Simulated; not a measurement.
TiVC2 under changes of volume

One of the cells (9.554 Å³/atom); the others are scaled copies at fixed shape and fractional positions:

```
V Ti C
1.0
     1.49870    0.86528    4.91160
    -1.49870    0.86528    4.91160
     0.00000   -1.73055    4.91160
V Ti C
1 1 2
Direct
  0.00000 0.00000 0.00000
  0.50000 0.50000 0.50000
  0.74692 0.74692 0.74692
  0.25308 0.25308 0.25308
```

The cell comes from a database or a generator and needn't be the stable form of this composition.

```yaml
Program: an electronic-structure code
Functional: PBEsol
Potentials_or_basis: built-in PAW
Cutoff: "420 eV (not typed: the program's choice for these potentials)"
k_mesh: 10 × 10 × 10
Occupations: fermi-dirac, width 0.05 eV
Spin: collinear spin, ferromagnetic start
Starting_moments: "[2.0, 1.0, 0.0, 0.0] μB"
```

```tsv
volume (Å³/atom)	energy over the lowest point (meV/atom)	pressure (GPa)	largest force (eV/Å)
8.981	7.47	9.8	0.004
9.172	0.00	3.0	0.011
9.363	0.24	-3.2	0.016
9.554	7.41	-8.7	0.020
9.745	?	?	?
9.936	39.87	-18.1	0.027
10.127	63.97	-22.1	0.029
```

Task: What does the run at 9.745 Å³/atom give?

Result: Energy over the lowest point 20.82 meV/atom; pressure -13.6 GPa; largest force 0.024 eV/Å.

Worked out: A Birch-Murnaghan fit of order 3 (a polynomial in V^(-2/3)) to the other rows has its minimum at 9.26 Å³/atom with B0 = V·E''(V) = 298 GPa and B' = 4.1 at fixed shape and positions, which overstates the stiffness. It gives 20.83 meV/atom at 9.745 Å³/atom, against the run's 20.82, and -dE/dV = -13.7 GPa, against -13.6.

Energies are extrapolated to zero smearing.

Caveats: the PAW data sets come from PBE, with cores solved anew for the run's functional, which leaves a small shift of forces and pressure; the starting moments weren't kept.

Run times: 7 timed runs behind this (PBEsol single point; inputs of 4 atoms) took 10 to 13 s of wall time each (median 11 s), on one thread of Intel Xeon at 2.3 GHz. Launch command: `dft run input.yaml --threads 1 --pin off --max-ram 3584MiB --backend cpu --events-out ev --progress --plain --runs-dir out`. The hosts were shared with other jobs. The program was a development build.
